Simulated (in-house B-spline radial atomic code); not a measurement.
# Md⁴⁹⁺: ionisation energy by several methods

How far do functionals differ on the ionisation energy of Md⁴⁹⁺? Each run solves Md⁴⁹⁺ and then the next ion ([Kr] 4d10 4f5).

The numbers are computed with in-house B-spline radial atomic code version 1 (scalar-relativistic (X2C), several functionals, spin-polarised; spherical all-electron atom at the radial basis limit), except any that are marked as measured or tabulated.

## 1. The system

```
element       : mendelevium (Z = 101)
charge        : +49
electrons     : 52
configuration : [Kr] 4d10 4f6
nucleus       : Fermi, rms radius 5.892 fm
```

The outer shells:

[Kr] 4d10 4f6
```
[Kr] core
4d [↑↓][↑↓][↑↓][↑↓][↑↓]
4f [↑ ][↑ ][↑ ][↑ ][↑ ][↑ ][  ]
```

Where spins are not typed, each open shell is filled with up spins first.

## 2. LDA (PW92)

Settings, as recorded:

```ini
Z = 101
electrons = 52.0
configuration = [Kr] 4d10 4f6
hamiltonian = x2c
method = lda,pw
spin_polarised = True
nucleus = fermi
rms_radius = 5.892056891708521
mass_number = 258
atomic_mass = 258.098433634
speed_of_light = 137.035999084
```

From the run's result record (rounded, not every field):

```text
status: converged
scf [iteration, energy, orbital gradient]:
  - [1, -33934.8948936, 7.94]
  - [2, -34069.4845607, 1.93]
  - [3, -34079.8516505, 0.684]
  - [4, -34081.2257554, 0.243]
  - [5, -34081.4082028, 0.0695]
  - [6, -34081.4257609, 0.00151]
  - [7, -34081.4257662, 1.25e-05]
  - [8, -34081.4257662, 2.77e-07]
energy [hartree]: {"total": -34081.4257662, "kinetic": 44640.8933747, "nuclear": -86151.8540645, "coulomb": 7898.34548431, "xc": -468.810560745}
orbitals [hartree, bohr; first row names the columns]:
  - ["name", "occ", "eps", "<r>", "<r^2>", "<1/r>", "r_max"]
  - ["1s up", 1.0, -5423.0654, 0.010816, 0.0001727, 174.98, 0.0056575]
  - ["1s down", 1.0, -5423.0665, 0.010816, 0.0001727, 174.98, 0.0056575]
  - ["2s up", 1.0, -1117.5839, 0.04839, 0.0028536, 42.613, 0.041321]
  - ["2s down", 1.0, -1117.5593, 0.048387, 0.0028533, 42.615, 0.041321]
  - ["2p up", 3.0, -920.67103, 0.046487, 0.002673, 28.212, 0.03555]
  - ["2p down", 3.0, -920.64751, 0.046484, 0.0026725, 28.213, 0.035549]
  - ["3s up", 1.0, -349.78069, 0.1269, 0.018598, 14.798, 0.11852]
  - ["3s down", 1.0, -349.3753, 0.12681, 0.018572, 14.814, 0.11846]
  - ["3p up", 3.0, -295.84173, 0.13235, 0.020444, 11.053, 0.12262]
  - ["3p down", 3.0, -295.40679, 0.13223, 0.02041, 11.065, 0.12254]
  - ["3d up", 5.0, -251.9197, 0.12212, 0.017395, 9.7898, 0.1011]
  - ["3d down", 5.0, -251.56656, 0.12198, 0.017353, 9.8003, 0.10101]
  - ["4s up", 1.0, -146.67753, 0.26457, 0.079123, 6.4851, 0.25785]
  - ["4s down", 1.0, -146.12123, 0.26486, 0.079288, 6.4721, 0.25795]
  - ["4p up", 3.0, -127.96083, 0.28313, 0.091065, 5.1877, 0.27589]
  - ["4p down", 3.0, -127.45044, 0.28353, 0.091311, 5.1762, 0.27605]
  - ["4d up", 5.0, -110.96579, 0.28733, 0.09465, 4.6437, 0.27576]
  - ["4d down", 5.0, -110.46333, 0.28789, 0.094997, 4.6318, 0.27599]
  - ["4f up", 6.0, -95.979091, 0.26681, 0.080893, 4.3279, 0.22803]
sum_r [bohr^k]: {"-1": 914.779, "1": 9.37158, "2": 2.494697}
radius_at_0.001 [bohr]: 0.8587
radius_enclosing [bohr]: {"0.5": 0.1522, "0.9": 0.3523, "0.99": 0.496}
slater [hartree]:
  F0(4d up,4d up): 3.1224
  F2(4d up,4d up): 1.5817
  F4(4d up,4d up): 1.0752
  F0(4d up,4d down): 3.1194
  F2(4d up,4d down): 1.5807
  F4(4d up,4d down): 1.0745
  F0(4d up,4f up): 3.2145
  F2(4d up,4f up): 1.5938
  F4(4d up,4f up): 1.0332
  G1(4d up,4f up): 1.6052
  G3(4d up,4f up): 1.1169
  G5(4d up,4f up): 0.82344
  F0(4d down,4d down): 3.1163
  F2(4d down,4d down): 1.5797
  F4(4d down,4d down): 1.0738
  F0(4d down,4f up): 3.2113
  F2(4d down,4f up): 1.5925
  F4(4d down,4f up): 1.0322
  F0(4f up,4f up): 3.3886
  F2(4f up,4f up): 1.8166
  F4(4f up,4f up): 1.1913
  F6(4f up,4f up): 0.87355
ionisation_energy [hartree]: 97.513968
```

Wall time 0.17 s (1 thread, shared host).

The run also solves the next ion with the same method; the record keeps the difference, ionisation_energy. radius_at_0.001 is where the density falls to 0.001 electrons per bohr³.

Radial density 4πr²n(r) and radial functions P(r) = rR(r):

```csv
r (bohr),4πr²n,4d down,4f up
0.00102,64.01,0.0001,0.0000
0.00146,86.91,0.0004,0.0000
0.00210,113.8,0.0009,0.0000
0.00302,140.8,0.0022,0.0000
0.00434,160.8,0.0054,0.0000
0.00624,165.3,0.0134,0.0002
0.00897,151.0,0.0327,0.0006
0.0129,131.8,0.0778,0.0020
0.0185,138.7,0.1760,0.0071
0.0267,181.8,0.3755,0.0240
0.0383,203.3,0.7086,0.0745
0.0551,168.2,1.1314,0.2120
0.0793,171.9,1.3510,0.5279
0.114,188.2,0.8361,1.0931
0.164,114.5,-0.6013,1.7758
0.236,114.1,-1.9593,2.0791
0.339,77.88,-1.8642,1.5735
0.487,11.68,-0.7679,0.6549
0.701,0.2399,-0.1124,0.1132
1.01,0.0003439,-0.0039,0.0054
```

On the record's full grid the radial density has clear maxima near r = 0.0052, 0.038, 0.095, 0.24 bohr.

X-ray form factor of the spherical density:

```csv
sinθ/λ (1/Å),f (electrons)
0,52.000
0.1,51.817
0.2,51.272
0.3,50.383
0.4,49.177
0.6,45.963
0.8,41.985
1,37.638
1.4,29.245
1.8,22.695
2.5,16.267
4,10.485
6,5.966
```

## 3. TPSS, a meta-GGA

The settings differ from step 2 so:

```diff
@@ -4,3 +4,3 @@
 hamiltonian = x2c
-method = lda,pw
+method = tpss,tpss
 spin_polarised = True
```

Main fields:

```text
status: converged
iterations: 8
energy [hartree]: {"total": -34101.1294772, "kinetic": 44691.2621522, "nuclear": -86203.0002454, "coulomb": 7899.31868957, "xc": -488.710073673}
orbitals [hartree, bohr; first row names the columns]:
  - ["name", "occ", "eps", "<r>"]
  - ["1s up", 1.0, -5430.1873, 0.010804]
  - ["1s down", 1.0, -5430.1884, 0.010804]
  - ["2s up", 1.0, -1118.8235, 0.048342]
  - ["2s down", 1.0, -1118.817, 0.048341]
  - ["2p up", 3.0, -921.00824, 0.046471]
  - ["2p down", 3.0, -920.99938, 0.046469]
  - ["3s up", 1.0, -350.18262, 0.12677]
  - ["3s down", 1.0, -349.8417, 0.12665]
  - ["3p up", 3.0, -295.97092, 0.13228]
  - ["3p down", 3.0, -295.56974, 0.13213]
  - ["3d up", 5.0, -251.90333, 0.12212]
  - ["3d down", 5.0, -251.56875, 0.12195]
  - ["4s up", 1.0, -146.91907, 0.26451]
  - ["4s down", 1.0, -146.3375, 0.26489]
  - ["4p up", 3.0, -128.12335, 0.28299]
  - ["4p down", 3.0, -127.59506, 0.28346]
  - ["4d up", 5.0, -111.02505, 0.28729]
  - ["4d down", 5.0, -110.48875, 0.28796]
  - ["4f up", 6.0, -95.964968, 0.2669]
sum_r [bohr^k]: {"-1": 915.4246, "1": 9.370496, "2": 2.493815}
ionisation_energy [hartree]: 97.4963377
```

Run time: 0.25 s. Hardware: 1 thread, shared host.

Meta-GGA runs start from a PBE run whose iterations are not counted.

## 4. exchange-only LDA

The settings differ from step 3 so:

```diff
@@ -4,3 +4,3 @@
 hamiltonian = x2c
-method = tpss,tpss
+method = lda,
 spin_polarised = True
```

Main fields:

```text
status: converged
iterations: 8
energy [hartree]: {"total": -34074.712759, "kinetic": 44639.1264997, "nuclear": -86149.5857159, "coulomb": 7897.82168057, "xc": -462.075223295}
orbitals [hartree, bohr; first row names the columns]:
  - ["name", "occ", "eps", "<r>"]
  - ["1s up", 1.0, -5422.8895, 0.010816]
  - ["1s down", 1.0, -5422.8906, 0.010816]
  - ["2s up", 1.0, -1117.4348, 0.04839]
  - ["2s down", 1.0, -1117.4097, 0.048388]
  - ["2p up", 3.0, -920.52237, 0.046488]
  - ["2p down", 3.0, -920.49846, 0.046484]
  - ["3s up", 1.0, -349.65388, 0.1269]
  - ["3s down", 1.0, -349.23524, 0.12681]
  - ["3p up", 3.0, -295.71647, 0.13235]
  - ["3p down", 3.0, -295.26687, 0.13223]
  - ["3d up", 5.0, -251.79234, 0.12213]
  - ["3d down", 5.0, -251.42769, 0.12198]
  - ["4s up", 1.0, -146.57006, 0.26459]
  - ["4s down", 1.0, -145.98738, 0.26488]
  - ["4p up", 3.0, -127.85488, 0.28315]
  - ["4p down", 3.0, -127.31894, 0.28356]
  - ["4d up", 5.0, -110.8607, 0.28737]
  - ["4d down", 5.0, -110.33277, 0.28793]
  - ["4f up", 6.0, -95.873918, 0.26685]
sum_r [bohr^k]: {"-1": 914.756, "1": 9.372531, "2": 2.495311}
ionisation_energy [hartree]: 97.4078921
```

Wall time 0.18 s (1 thread, shared host).

## 5. All methods side by side

| method | rung | total energy (hartree) | ΔSCF (eV) | −ε highest (eV) | ΔSCF less tabulated (eV) |
| --- | --- | --- | --- | --- | --- |
| LDA (PW92) | LDA | -34081.4258 | 2653.49 | 2611.72 (4f up) | +73.49 |
| exchange-only LDA | LDA | -34074.7128 | 2650.60 | 2608.86 (4f up) | +70.60 |
| TPSS | meta-GGA | -34101.1295 | 2653.01 | 2611.34 (4f up) | +73.01 |

Against the tabulated ionisation energy, 2580 ± 120 eV (tabulated theoretical; NIST Atomic Spectra Database), the best here is exchange-only LDA (+70.60 eV) and the worst LDA (PW92) (+73.49 eV, or 2.8 %). The table's own uncertainty is as large as these misses, so the order means little. All methods miss on the same side by much the same amount, which points to something that they share. Relativistic terms that these runs lack can be as large as the gaps between close methods, so the nearest may be so by luck. Spin-orbit coupling is left out. Open shells are averaged (over orientations, and over spins where the run is restricted), while tables refer to the lowest levels.

Members of this set that are not shown: 1 did not converge; 3 used exact exchange with fractional occupations of an open shell, which is unsound here.

What each method cost (CPU seconds, one thread, shared host; runs marked * also made radial tables):

| method | CPU time | miss (eV) |
| --- | --- | --- |
| LDA (PW92)* | 0.17 s | +73.49 |
| exchange-only LDA | 0.18 s | +70.60 |
| TPSS | 0.25 s | +73.01 |
